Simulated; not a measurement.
**SrO (Fm-3m): dielectric-dependent hybrid calculation**

Wanted for SrO (Fm-3m): a dielectric-dependent hybrid calculation.

The COD entry's cell or inner coordinates are ideal or old and differ from later refinements, so a difference from it is no clean test against experiment.

Computed with an electronic-structure code, driven from Python. The levels of theory stand in the script.

**1. The system**

The structure is cubic, space group Fm-3m (No. 225). Conventional cell: a = 5.133 Å, b = 5.133 Å, c = 5.133 Å, α = 90.00°, β = 90.00°, γ = 90.00°. Sr (site symmetry m-3m) is surrounded by 6 O at 2.57 Å. O (site symmetry m-3m) has 6 Sr at 2.57 Å in its first shell of neighbours.

The script reads POSCAR:

```text
SrO
1.0
   0.00000000    2.56630000    2.56630000
   2.56630000    0.00000000    2.56630000
   2.56630000    2.56630000    0.00000000
Sr O
1 1
Direct
   0.50000000    0.50000000    0.50000000
   0.00000000    0.00000000    0.00000000
```

**2. The script**

Input file ddh.py:

```python
import warnings

import dft as az
from ase.io import read
import numpy as np


def count_gap(report):
    # lowest empty less highest filled band, counting bands; zero where they overlap
    return max(report.get("gap_by_band_count_ev") or 0.0, 0.0)

warnings.simplefilter("ignore", az.DeckWarning)

atoms = read("POSCAR", format="vasp")
xtal = az.Crystal.from_ase(atoms)

calculation = (
    xtal.calculation()
    .basis(450)
    .kpoints(4, center="gamma")
    .occupations("fixed")
    .band_table()
)
semilocal = calculation.functional("pbe").run(threads=1).report
hybrid = calculation.functional(exchange="pbe", correlation="pbe", exact_fraction="inverse_dielectric").run(threads=1).report
alpha = hybrid["hybrid"]["exact_exchange_fraction"]
print(f"fraction of exact exchange {alpha:.4f}, so eps_inf = {1 / alpha:.2f}")
print(f"gap by band count: {count_gap(semilocal):.3f} eV semilocal, {count_gap(hybrid):.3f} eV hybrid")
```

**3. The calls as engine input**

The engine receives this input (first run):

```yaml
crystal:
  lattice:
    - [0.0, 2.5663, 2.5663]
    - [2.5663, 0.0, 2.5663]
    - [2.5663, 2.5663, 0.0]
  atoms:
    - { symbol: Sr, position: [0.5, 0.5, 0.5] }
    - { symbol: O, position: [0.0, 0.0, 0.0] }
basis:
  ecutwfc: 450.0
kpoints:
  mp_grid:
    grid: [4, 4, 4]
    shift: [0.0, 0.0, 0.0]
hamiltonian:
  xc: pbe
scf:
  occupations:
    method: fixed
output:
  eigenvalues: true
```

**4. The run**

Run with:

```
> python ddh.py
```

Output:

```text
fraction of exact exchange 0.2632, so eps_inf = 3.80
gap by band count: 3.305 eV semilocal, 5.649 eV hybrid
```

Wall time 13 s (1 thread of Arm Neoverse V2, shared host); peak memory 0.57 GiB.

**5. Inputs of later runs**

The engine's inputs for the other runs:

Run 2, against run 1:

```diff
@@ -16 +16,5 @@
-  xc: pbe
+  xc:
+    exchange: pbe
+    correlation: pbe
+    exx:
+      coeff: inverse_dielectric
```

**6. The runs side by side**

From the records of these 2 runs:

| run | functional | hamiltonian.xc.exchange | hamiltonian.xc.correlation | energy (eV/atom) | gap on the mesh (eV) | SCF cycles | CPU time (s) |
| --- | --- | --- | --- | --- | --- | --- | --- |
| 1 | pbe | not set | not set | -2057.3088 | 3.31 | 6 | 0.31 |
| 2 | not set | pbe | pbe | -2058.5020 | 5.65 | 11 | 11 |

Totals under unlike functionals or potentials can't be compared directly.

**7. Summary of results**

```
       quantity                                                          value
  runs compared                                                              2
gap on the mesh  3.31 (pbe) to 5.65 eV (the functional composed in the script)
```

In words: The fraction is 0.2632, one over a mean dielectric constant (a third of the trace) of 3.80. It opens the gap from 3.305 to 5.649 eV, by 2.34 eV. Notes:
- The k-point mesh is coarse, and energy and stress weren't tested for convergence.
- Of the deposited cell: the entry's cell lengths or inner coordinates differ somewhat from later room-temperature determinations.
- Levels are Kohn-Sham eigenvalues on this mesh, without spin-orbit coupling.
- The gaps are those of a coarse mesh; the run finds the dielectric constant of the semilocal functional on meshes of its own.
